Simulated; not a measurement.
# P2C: a trial structure relaxed

Aim: relax a trial structure of P2C and see where it ends.

Method: DFT PBE, scalar-relativistic, plane waves, PAW.

### Step 1. The structure to begin with

It takes space group P-3m1 (No. 164, trigonal). The conventional cell has a = 3.590 Å, b = 3.590 Å, c = 4.939 Å, α = 90.00°, β = 90.00°, γ = 120.00°. Around P (site symmetry 3m) lie 3 C at 2.43 Å. Around C (site symmetry -3m) lie 6 P at 2.43 Å.

As a file:

```cif
data_structure
_symmetry_space_group_name_H-M 'P-3m1'
_symmetry_Int_Tables_number 164
_cell_length_a 3.5903
_cell_length_b 3.5903
_cell_length_c 4.9387
_cell_angle_alpha 90.000
_cell_angle_beta 90.000
_cell_angle_gamma 120.000
_cell_volume 55.13
loop_
_atom_site_label
_atom_site_type_symbol
_atom_site_symmetry_multiplicity
_atom_site_Wyckoff_symbol
_atom_site_fract_x
_atom_site_fract_y
_atom_site_fract_z
_atom_site_occupancy
P1 P 2 d 0.33333 0.66667 0.25832 1
C1 C 1 a 0.00000 0.00000 0.00000 1
```

A structure generator made this guess: species swapped into a database cell of Bi2Pt (P-3m1, No. 164), with P on the Bi sites and C on the Pt sites. The dimensions are guesses.

### Step 2. Probe: one point on a coarse mesh

The input, input.yaml:

```yaml
crystal:
  lattice:
    - [3.59028939, 0.0, 0.0]
    - [-1.79514469, 3.10928182, 0.0]
    - [0.0, 0.0, 4.93872128]
  atoms:
    - { symbol: P, position: [0.33333333, 0.66666667, 0.25832325] }
    - { symbol: P, position: [0.66666667, 0.33333333, 0.74167675] }
    - { symbol: C, position: [0.0, 0.0, 0.0] }
basis:
  ecutwfc: 420
kpoints:
  mp_grid: { grid: [6, 6, 4] }
hamiltonian:
  xc: pbe
scf:
  occupations: { method: gaussian, width: 0.1 }
  lower_state_search: "off"
output:
  forces: true
  stress: true
  eigenvalues: true
```

The run is started by

```console
$ dft run input.yaml --threads 1 --pin off --max-ram 2560MiB --backend cpu --events-out ev --progress --plain --runs-dir out
```

Log, cut to the lines that bear on the results:

```text
[...]
SCF converged after 6 iterations
Free energy (F): -1756.438183 eV
[...]
E sigma→0 (E₀):  -1756.433405 eV
Entropy (-TS):   -0.009556 eV (-3.185 meV/atom)
Fermi energy:    5.489613 eV
[...]
--- Forces (eV/Å), atoms counted from 1 ---
  atom   1  P     -0.00000000    -0.00000000    -0.32677185
  atom   2  P      0.00000000     0.00000000     0.32677185
  atom   3  C      0.00000000     0.00000000     0.00000000
[...]
--- Stress (GPa, compression-positive) ---
      -25.293075       0.000000      -0.000000
        0.000000     -25.293075      -0.000000
       -0.000000      -0.000000     -19.056960
  P = ⅓ Tr σ = -23.2144 GPa (-232.144 kbar)
--- Band table (eV; the first three rows and the last of 24) ---
  k-point 0: bands = ["-8.1564", "-3.6432", "-1.7797", "4.0186", "4.0186", "4.7421", "5.6629", "5.6629", "6.3693", "8.8832", "9.0545"]
[...]
```

Wall time 1.6 s (1 thread of Intel Xeon at 2.70GHz, shared host); peak memory 0.31 GiB.

The probe gives pressure -23.2 GPa, largest force 0.33 eV/Å, gap on this mesh none (metal). A cheap, loose relaxation comes first.

### Step 3. Spin check on a coarse mesh

Changes to input.yaml since step 2:

```diff
@@ -8,3 +8,3 @@
     - { symbol: P, position: [0.66666667, 0.33333333, 0.74167675] }
-    - { symbol: C, position: [0.0, 0.0, 0.0] }
+    - { symbol: C, position: [0.0, 0.0, 0.0], spin: 1.0 }
 basis:
@@ -22 +22,4 @@
   eigenvalues: true
+  populations: true
+magnetization:
+  spin_polarized: true
```

The run is started by

```console
$ dft run input.yaml --threads 1 --pin off --max-ram 2560MiB --backend cpu --events-out ev --progress --plain --runs-dir out
```

Log, cut to the lines that bear on the results:

```text
[...]
SCF converged after 18 iterations
Magnetization: 0.0000 μB (7.0000 up, 7.0000 down)
Absolute magnetization: 0.0000 μB (∫|ρ↑−ρ↓|, with the PAW one-centre terms)
Spin contamination: 0.0000 ħ² per cell (⟨S²⟩ above its minimum at these occupations)
Per-site moments (μB) at R_I (Å): [(9.07401550653195e-7, 1.004025105478222), (9.074015506415325e-7, 1.004025105478222), (-4.0255728220218334e-7, 1.004025105478222)]
[...]
        0.000000      -0.000000     -19.057036
  P = ⅓ Tr σ = -23.2143 GPa (-232.143 kbar)
--- Band table (eV; the first three rows and the last of 48) ---
  k-point 0 ↑: bands = ["-8.1564", "-3.6432", "-1.7797", "4.0187", "4.0187", "4.7421", "5.6629", "5.6629", "6.3693", "8.8831", "9.0545", "9.0545"]
[...]
--- Löwdin populations: 3 sites ---
  site symbol       q [e]    m [muB]
     0      P      4.6989     0.0000
     1      P      4.6989     0.0000
     2      C      4.5050    -0.0000
  spilling = 0.006948 (of n_electrons = 14.000000)
```

Wall time 5.6 s (1 thread of Intel Xeon at 2.70GHz, shared host); peak memory 0.33 GiB.

Per atom:

```
atom  Löwdin electrons
  P1              4.70
  P2              4.70
  C3              4.50
```

The same cell is solved with trial moments on C. The largest site moment that stays is 0.00 μB and the cell's total 0.00 μB. The workflow keeps spin only above 0.25 μB on a site, so the next run goes without spin.

### Step 4. Coarse relaxation

Changes to input.yaml since step 3:

```diff
@@ -8,3 +8,3 @@
     - { symbol: P, position: [0.66666667, 0.33333333, 0.74167675] }
-    - { symbol: C, position: [0.0, 0.0, 0.0], spin: 1.0 }
+    - { symbol: C, position: [0.0, 0.0, 0.0] }
 basis:
@@ -22,4 +22,6 @@
   eigenvalues: true
-  populations: true
-magnetization:
-  spin_polarized: true
+relax:
+  adjacent_minimum: "off"
+  f_tol: 0.04
+  max_steps: 70
+  cell: { stress_tol: 0.4 }
```

The run is started by

```console
$ dft run input.yaml --threads 1 --pin off --max-ram 2560MiB --backend cpu --events-out ev --progress --plain --runs-dir out
```

Log:

```text
Warning: RAYON_NUM_THREADS=1 ignored (pool sized by the plan → 1); use --threads N
Engine: dft, x86_64-unknown-linux-gnu
Pseudopotentials: kind: paw
Pseudopotential: P, paw, valence charge 5, recommended cutoff 420 eV (normal), P.paw
Pseudopotential: C, paw, valence charge 4, recommended cutoff 420 eV (normal), C.paw
Functional definition: PBE
  parameter kappa = 0.804
  parameter beta = 0.06672455060314922
  exchange = pbe_x(kappa = kappa, mu = beta*pi^2/3)
  correlation = pbe_c(beta = beta)
Crystal: 3 atoms, lattice volume = 55.132 Å³
Basis set: ecut = 420 eV, 1055 PW (Γ), exchange–correlation on 48×48×72 points (8 copies of the dense FFT grid, shifted against one another)
Bands: 11, of which v1, the nominal top of the filled ones, is band 7 counted from 1 (6 counted from 0)
Symmetry: 12 space group operations
Space group: P-3m1 (ITA 164), of the structure as read, at distance tolerance 3.8e-5 Å
k-points: 24 of 144
Non-local potential: P, projectors of the file, l = 0: 2, l = 1: 2, l = 2: 2
Non-local potential: C, projectors of the file, l = 0: 2, l = 1: 2, l = 2: 1
PAW form: soft (Blöchl's): semilocal exchange-correlation on the pseudo side does not see the compensation charge
PAW one-centre angular grid: P, 110 points (default); XC on 64 Gauss nodes
PAW one-centre angular grid: C, 110 points (default); XC on 64 Gauss nodes
Initial density: superposition of atomic densities (neutral atoms: chi_scale 0, normalization atom), corrected by the library's trained network
Initial wavefunctions: pseudopotential atomic-orbital guess
Functional: x = pbe(κ = 0.804, μ = 0.2195149727645171), c = pbe(β = 0.06672455060314922)
SCF iter   1: F=—  HF=-1756.439734 eV  |F-HF|=—  |Δ(HF+E_count)|=         —  Δρ=2.67e-3  dr2=5.92e-3  ethr=1.77e-3  ⟨swp⟩=6.8  Hψ=1870  notcnv=0
preconditioner: auto → none  [metal: Δε(μ)=0.041 eV  Ē_g=7.781 eV  σ=0.100 eV  W_gap=0.22  n_scr=8 (ndim 8)  ℏωp=18.7 eV  f_vac=0.000  D(μ)=1.81/eV (n_scr^D=20)  sad-step TF]
SCF iter   2: F=—  HF=-1756.438297 eV  |F-HF|=—  |Δ(HF+E_count)|=   1.44e-3  Δρ=1.64e-3  dr2=2.42e-3  ethr=4.23e-5  ⟨swp⟩=2.1  Hψ=601  notcnv=0
SCF iter   3: F=—  HF=-1756.438184 eV  |F-HF|=—  |Δ(HF+E_count)|=   1.14e-4  Δρ=2.65e-4  dr2=3.63e-5  ethr=1.73e-5  ⟨swp⟩=2.4  Hψ=417  notcnv=0
SCF iter   4: F=—  HF=-1756.438185 eV  |F-HF|=—  |Δ(HF+E_count)|=   1.59e-6  Δρ=7.51e-5  dr2=1.00e-5  ethr=2.60e-7  ⟨swp⟩=2.6  Hψ=463  notcnv=0
SCF iter   5: F=—  HF=-1756.438183 eV  |F-HF|=—  |Δ(HF+E_count)|=   2.16e-6  Δρ=2.69e-5  dr2=8.58e-7  ethr=7.17e-8  ⟨swp⟩=2.4  Hψ=410  notcnv=0
SCF iter   6: F=-1756.438183 eV  HF=-1756.438183 eV  |F-HF|=6.71e-9  |Δ(HF+E_count)|=   6.35e-8  Δρ=5.60e-6  dr2=1.63e-8  ethr=7.14e-10  ⟨swp⟩=8.3  Hψ=1537  notcnv=0
SCF 1 converged in 6 iterations: F = -1756.438183 eV  dr2 = 1.63e-8
relax step   1: F+E_penalty+E_count = -1756.43818291 eV  Δ(F+E_penalty+E_count) = +0.000e0 eV  max|allowed force component| = 3.268e-1 eV/Å  Δτ_max = 0.0000 Å  P = -23.214 GPa  Ω = 55.132 Å³  (6 SCF iters, dr2 threshold 1.00e-7 eV, accepted)
Crystal: 3 atoms, lattice volume = 48.070 Å³
Basis set: ecut = 420 eV, 915 PW (Γ), exchange–correlation on 48×48×72 points (8 copies of the dense FFT grid, shifted against one another)
Initial density: handed on by an earlier stage of this run
Initial wavefunctions: those handed on with the density
iter 1 solved again at ethr=3.36e-4 eV; its pass at ethr=3.10e-3 eV (dr2=4.70e-2 eV) is discarded
SCF iter   1: F=—  HF=-1757.460383 eV  |F-HF|=—  |Δ(HF+E_count)|=         —  Δρ=8.04e-3  dr2=4.74e-2  ethr=3.36e-4  ⟨swp⟩=1.1  Hψ=2436  notcnv=0
preconditioner: auto → none  [insulator: Δε(μ)=0.124 eV  Ē_g=8.514 eV  σ=0.100 eV  W_gap=0.54  n_scr=8 (ndim 8)  ℏωp=20.0 eV  f_vac=0.000  D(μ)=1.58/eV (n_scr^D=8)  ε∞_Penn≈6.5]
SCF iter   2: F=—  HF=-1757.453203 eV  |F-HF|=—  |Δ(HF+E_count)|=   7.18e-3  Δρ=2.72e-3  dr2=4.51e-3  ethr=3.36e-4  ⟨swp⟩=1.8  Hψ=310  notcnv=0
SCF iter   3: F=—  HF=-1757.453093 eV  |F-HF|=—  |Δ(HF+E_count)|=   1.10e-4  Δρ=5.46e-4  dr2=8.64e-5  ethr=3.22e-5  ⟨swp⟩=2.5  Hψ=409  notcnv=0
SCF iter   4: F=—  HF=-1757.453128 eV  |F-HF|=—  |Δ(HF+E_count)|=   3.47e-5  Δρ=1.46e-4  dr2=2.37e-5  ethr=6.17e-7  ⟨swp⟩=2.7  Hψ=458  notcnv=0
SCF iter   5: F=—  HF=-1757.453121 eV  |F-HF|=—  |Δ(HF+E_count)|=   7.60e-6  Δρ=4.58e-5  dr2=1.29e-6  ethr=1.69e-7  ⟨swp⟩=2.3  Hψ=390  notcnv=0
SCF iter   6: F=-1757.453120 eV  HF=-1757.453120 eV  |F-HF|=2.75e-9  |Δ(HF+E_count)|=   2.09e-7  Δρ=6.29e-6  dr2=1.69e-8  ethr=2.14e-9  ⟨swp⟩=7.7  Hψ=1519  notcnv=0
SCF 2 converged in 6 iterations: F = -1757.453120 eV  dr2 = 1.69e-8
relax step   2: F+E_penalty+E_count = -1757.45312031 eV  Δ(F+E_penalty+E_count) = -1.015e0 eV  max|allowed force component| = 1.963e-2 eV/Å  Δτ_max = 0.0121 Å  P = -21.559 GPa  Ω = 48.070 Å³  energy of the carried Pulay correction = +4.484e-3 eV  (6 SCF iters, dr2 threshold 3.00e-7 eV, accepted)
Crystal: 3 atoms, lattice volume = 41.628 Å³
Basis set: ecut = 420 eV, 807 PW (Γ), exchange–correlation on 48×48×72 points (8 copies of the dense FFT grid, shifted against one another)
iter 1 solved again at ethr=3.96e-4 eV; its pass at ethr=3.10e-3 eV (dr2=5.55e-2 eV) is discarded
SCF iter   1: F=—  HF=-1758.268436 eV  |F-HF|=—  |Δ(HF+E_count)|=         —  Δρ=9.54e-3  dr2=5.61e-2  ethr=3.96e-4  ⟨swp⟩=1.1  Hψ=2391  notcnv=0
preconditioner: auto → none  [insulator: Δε(μ)=0.177 eV  Ē_g=9.387 eV  σ=0.100 eV  W_gap=0.78  n_scr=8 (ndim 8)  ℏωp=21.5 eV  f_vac=0.000  D(μ)=1.00/eV (n_scr^D=2)  ε∞_Penn≈6.3]
SCF iter   2: F=—  HF=-1758.259014 eV  |F-HF|=—  |Δ(HF+E_count)|=   9.42e-3  Δρ=3.13e-3  dr2=4.58e-3  ethr=3.96e-4  ⟨swp⟩=2.0  Hψ=340  notcnv=0
SCF iter   3: F=—  HF=-1758.258685 eV  |F-HF|=—  |Δ(HF+E_count)|=   3.29e-4  Δρ=7.13e-4  dr2=2.14e-4  ethr=3.27e-5  ⟨swp⟩=2.5  Hψ=425  notcnv=0
SCF iter   4: F=—  HF=-1758.258688 eV  |F-HF|=—  |Δ(HF+E_count)|=   3.06e-6  Δρ=2.33e-4  dr2=4.08e-5  ethr=1.53e-6  ⟨swp⟩=2.1  Hψ=370  notcnv=0
SCF iter   5: F=—  HF=-1758.258684 eV  |F-HF|=—  |Δ(HF+E_count)|=   3.92e-6  Δρ=3.63e-5  dr2=7.62e-7  ethr=2.91e-7  ⟨swp⟩=2.5  Hψ=377  notcnv=0
SCF iter   6: F=-1758.258684 eV  HF=-1758.258684 eV  |F-HF|=9.84e-10  |Δ(HF+E_count)|=   8.67e-8  Δρ=4.14e-6  dr2=6.88e-9  ethr=2.14e-9  ⟨swp⟩=7.1  Hψ=1449  notcnv=0
SCF 3 converged in 6 iterations: F = -1758.258684 eV  dr2 = 6.88e-9
relax step   3: F+E_penalty+E_count = -1758.25868394 eV  Δ(F+E_penalty+E_count) = -8.056e-1 eV  max|allowed force component| = 1.330e-1 eV/Å  Δτ_max = 0.0345 Å  P = -16.318 GPa  Ω = 41.628 Å³  energy of the carried Pulay correction = +9.149e-3 eV  (6 SCF iters, dr2 threshold 3.00e-7 eV, accepted)
[... from here on, the SCF cycles and remarks between the steps are left out ...]
relax step   4: F+E_penalty+E_count = -1758.73318483 eV  Δ(F+E_penalty+E_count) = -4.745e-1 eV  max|allowed force component| = 5.534e-1 eV/Å  Δτ_max = 0.0504 Å  P = -4.885 GPa  Ω = 35.527 Å³  energy of the carried Pulay correction = +1.418e-2 eV  (6 SCF iters, dr2 threshold 3.00e-7 eV, accepted)
relax step   5: F+E_penalty+E_count = -1759.00076165 eV  Δ(F+E_penalty+E_count) = -2.676e-1 eV  max|allowed force component| = 1.858e-2 eV/Å  Δτ_max = 0.1391 Å  P = +3.207 GPa  Ω = 31.993 Å³  energy of the carried Pulay correction = +1.741e-2 eV  (6 SCF iters, dr2 threshold 3.00e-7 eV, accepted)
relax step   6: F+E_penalty+E_count = -1759.08590431 eV  Δ(F+E_penalty+E_count) = -8.514e-2 eV  max|allowed force component| = 6.229e-1 eV/Å  Δτ_max = 0.0604 Å  P = +8.947 GPa  Ω = 31.145 Å³  energy of the carried Pulay correction = +1.822e-2 eV  (6 SCF iters, dr2 threshold 3.00e-7 eV, accepted)
relax step   7: F+E_penalty+E_count = -1758.98822958 eV  Δ(F+E_penalty+E_count) = +9.767e-2 eV  max|allowed force component| = 9.539e-1 eV/Å  Δτ_max = 0.0919 Å  P = -6.836 GPa  Ω = 34.840 Å³  energy of the carried Pulay correction = +1.479e-2 eV  (6 SCF iters, dr2 threshold 3.00e-7 eV, rejected (line search))
relax step   8: F+E_penalty+E_count = -1759.13745931 eV  Δ(F+E_penalty+E_count) = -5.156e-2 eV  max|allowed force component| = 3.879e-2 eV/Å  Δτ_max = 0.0229 Å  P = +0.175 GPa  Ω = 32.669 Å³  energy of the carried Pulay correction = +1.677e-2 eV  (7 SCF iters, accepted)
relax step   9: F+E_penalty+E_count = -1759.13769841 eV  Δ(F+E_penalty+E_count) = -2.391e-4 eV  max|allowed force component| = 4.027e-2 eV/Å  Δτ_max = 0.0017 Å  P = -0.108 GPa  Ω = 32.726 Å³  energy of the carried Pulay correction = +1.672e-2 eV  (6 SCF iters, dr2 threshold 3.00e-7 eV, accepted)
relax step  10: F+E_penalty+E_count = -1759.13780240 eV  Δ(F+E_penalty+E_count) = -1.040e-4 eV  max|allowed force component| = 6.804e-3 eV/Å  Δτ_max = 0.0013 Å  P = -0.012 GPa  Ω = 32.705 Å³  energy of the carried Pulay correction = +1.674e-2 eV  (6 SCF iters, dr2 threshold 1.01e-7 eV, accepted)
Basis set: ecut = 420 eV, 625 PW (Γ), exchange–correlation on 48×48×54 points (8 copies of the dense FFT grid, shifted against one another)
Initial wavefunctions: pseudopotential atomic-orbital guess (no wavefunctions were taken with the density)
iter 1 solved again at ethr=2.36e-7 eV; its pass at ethr=3.10e-3 eV (dr2=3.31e-5 eV) is discarded
SCF iter   1: F=—  HF=-1759.134338 eV  |F-HF|=—  |Δ(HF+E_count)|=         —  Δρ=3.54e-4  dr2=5.96e-6  ethr=2.36e-7  ⟨swp⟩=3.2  Hψ=2553  notcnv=0
SCF iter   2: F=—  HF=-1759.134363 eV  |F-HF|=—  |Δ(HF+E_count)|=   2.55e-5  Δρ=1.76e-4  dr2=1.07e-6  ethr=4.25e-8  ⟨swp⟩=2.4  Hψ=423  notcnv=0
SCF iter   3: F=—  HF=-1759.134374 eV  |F-HF|=—  |Δ(HF+E_count)|=   1.05e-5  Δρ=2.24e-5  dr2=1.88e-8  ethr=7.64e-9  ⟨swp⟩=2.0  Hψ=416  notcnv=0
iter 4 did not close the SCF: its close was put off for the readings that it lacked (scf_convergence_deferred on its scf_iter line)
SCF iter   4: F=-1759.134374 eV  HF=-1759.134374 eV  |F-HF|=1.81e-10  |Δ(HF+E_count)|=   1.06e-7  Δρ=1.17e-6  dr2=4.11e-10  ethr=1.34e-10  ⟨swp⟩=2.0  Hψ=431  notcnv=0
iter 5 did not close the SCF: its close was put off for the readings that it lacked (scf_convergence_deferred on its scf_iter line)
SCF iter   5: F=-1759.134374 eV  HF=-1759.134374 eV  |F-HF|=3.93e-11  |Δ(HF+E_count)|=  1.25e-11  Δρ=4.24e-7  dr2=6.76e-11  ethr=2.94e-12  ⟨swp⟩=2.0  Hψ=400  notcnv=0
SCF iter   6: F=-1759.134374 eV  HF=-1759.134374 eV  |F-HF|=4.77e-12  |Δ(HF+E_count)|=  8.19e-12  Δρ=1.61e-7  dr2=9.19e-12  ethr=1.00e-12  ⟨swp⟩=2.0  Hψ=777  notcnv=0
SCF 11 converged in 6 iterations: F = -1759.134374 eV  dr2 = 9.19e-12
relax step  11: F+E_penalty+E_count = -1759.13437385 eV  Δ(F+E_penalty+E_count) = +3.429e-3 eV  max|allowed force component| = 6.952e-3 eV/Å  Δτ_max = 0.0000 Å  P = -0.146 GPa  Ω = 32.705 Å³  stress off target by 1.55e-1 GPa  SCF on the basis re-selected at this cell (its energy is not comparable with the rows above)  (6 SCF iters)
basis re-selected at this cell: Δ(F+E_penalty+E_count) = +3.429e-3 eV, ΔP = -0.134 GPa vs the last step (what re-selecting the basis moved, of the pressure what is left beyond the Pulay correction that the steps carried, after the strain that the cell walked since its last selection, with what the two solves' SCF thresholds leave and, on support functions, any second-order correction that the steps lacked; it is no measure of the basis error at this ecutwfc). The dense FFT grid was sized anew with the basis: this SCF ran on 24×24×27 points, the steps before it on 24×24×36, so part of this shift can come from that change (see relax.cell in the input reference). This SCF's stress stands 1.55e-1 GPa from its target on what of the cell is left free (relax.cell.stress_tol is 4.00e-1 GPa) and its largest allowed force component is 6.95e-3 eV/Å (relax.f_tol is 4.00e-2 eV/Å): within both
SCF converged after 6 iterations
Free energy (F): -1759.134374 eV
Harris-Foulkes:  -1759.134374 eV  (|F-HF|=4.77e-12)
Internal energy: -1759.129376 eV  (E = F + TS)
E sigma→0 (E₀):  -1759.131875 eV
Entropy (-TS):   -0.004998 eV (-1.666 meV/atom)
Fermi energy:    12.331889 eV
--- Per-component energies (eV) ---
  E_band       = 73.664163
  E_kinetic    = 230.344316
  E_local      = -89.043158  (includes V_loc(G=0)·N_el)
  E_nonlocal   = 92.960884
  E_hartree    = 21.541275
  E_xc         = -172.757202
  E_vxc        = -183.678466  (∫ρ·V_xc dr)
  E_paw        = -1236.411409  (= ΣΔE_a)
  E_vpaw       = -20.001971  (= ΣTr[D̂ρ^β])
  E_aug_tail   = 0.000011  (compensation charges beyond the density's cutoff)
  E_ewald      = -605.764094
  E_smearing   = -0.004998  (= −TS)
  E_closure    = -0.000000  (closes the sum)
  Σ components = -1759.134374   (vs F -1759.134374, Δ=0.00e0)
--- Forces (eV/Å), atoms counted from 1 ---
  atom   1  P      0.00000000    -0.00000000    -0.00695182
  atom   2  P     -0.00000000     0.00000000     0.00695182
  atom   3  C      0.00000000     0.00000000     0.00000000
  max |Σ_I F_I| component: 9.25e-18 eV/Å
--- Stress (GPa, compression-positive) ---
       -0.154687       0.000000       0.000000
        0.000000      -0.154687      -0.000000
        0.000000      -0.000000      -0.127359
  P = ⅓ Tr σ = -0.1456 GPa (-1.456 kbar)
--- Band table (eV; the first three rows and the last of 24) ---
  k-point 0: bands = ["-5.5334", "2.6885", "3.2892", "10.4232", "10.4232", "11.8035", "11.8035", "14.6020", "15.6949", "18.5285", "18.9082"]
  k-point 1: bands = ["-4.9798", "-0.6434", "7.2302", "10.5551", "10.5551", "12.3022", "12.3022", "14.3205", "15.9586", "16.6851", "16.6851"]
  k-point 2: bands = ["-3.3680", "-3.2970", "10.4776", "10.6989", "10.6989", "12.7770", "13.2948", "13.2948", "14.7602", "14.7602", "16.9378"]
  k-point 23: bands = ["1.1779", "1.7307", "1.7307", "4.2125", "4.2125", "4.4297", "15.0599", "16.8203", "16.8203", "19.1502", "19.3856"]
--- Relaxed structure (10 steps of the walk, 9 accepted, 1 SCFs on fresh bases) ---
  F+E_penalty+E_count = -1759.13437385 eV   max|allowed force component| = 6.952e-3 eV/Å   (the final SCF, on the basis selected at the relaxed cell)
  cell:  # Å, volume = 32.7053 Å³
    - [3.112123112728055, -2.502284454510835e-9, -4.848976599361575e-33]
    - [-1.5560615541969853, 2.69517767657834, -3.954479085209218e-17]
    - [-5.050375642738895e-26, -6.281215773998387e-17, 3.89919119128241]
  atoms:
    - { symbol: P, position: [0.3333333333333333, 0.6666666666666669, 0.3138143555282436] }
    - { symbol: P, position: [0.6666666666666665, 0.33333333333333337, 0.6861856444717566] }
    - { symbol: C, position: [-4.818425703323425e-35, 1.927063030364466e-34, -2.967364920549937e-67] }
```

It took 13 s on 1 thread of Intel Xeon at 2.70GHz, shared host; peak memory 0.33 GiB.

Relaxation path:

```csv
step,energy from step 1 (eV/cell),largest force component (eV/Å),pressure (GPa),volume (Å³)
1,0.0000,0.3268,-23.21,55.13
2,-1.0149,0.0196,-21.56,48.07
3,-1.8205,0.1330,-16.32,41.63
4,-2.2950,0.5534,-4.89,35.53
5,-2.5626,0.0186,3.21,31.99
6,-2.6477,0.6229,8.95,31.14
7,-2.5500,0.9539,-6.84,34.84
8,-2.6993,0.0388,0.17,32.67
9,-2.6995,0.0403,-0.11,32.73
10,-2.6996,0.0068,-0.01,32.71
11,-2.6962,0.0070,-0.15,32.71
```

Step 1 is the start. Step 11 repeats the geometry before it on a plane-wave basis chosen anew for that cell, so its energy need not be comparable with the rows above. Step 7 was tried and not accepted.

|  | before | after | change |
| --- | --- | --- | --- |
| a (Å) | 3.590 | 3.112 | -13.3 % |
| b (Å) | 3.590 | 3.112 | -13.3 % |
| c (Å) | 4.939 | 3.899 | -21.0 % |
| volume (Å³/atom) | 18.38 | 10.90 | -40.7 % |
| shortest distance (Å) | 2.434 | 2.174 | -10.7 % |
| space group (0.01 Å) | P-3m1 | P-3m1 | same |

Forces and stress were held to the start's 12 operations: a distortion of lower symmetry was not tested.

[end of part 1 of 3]
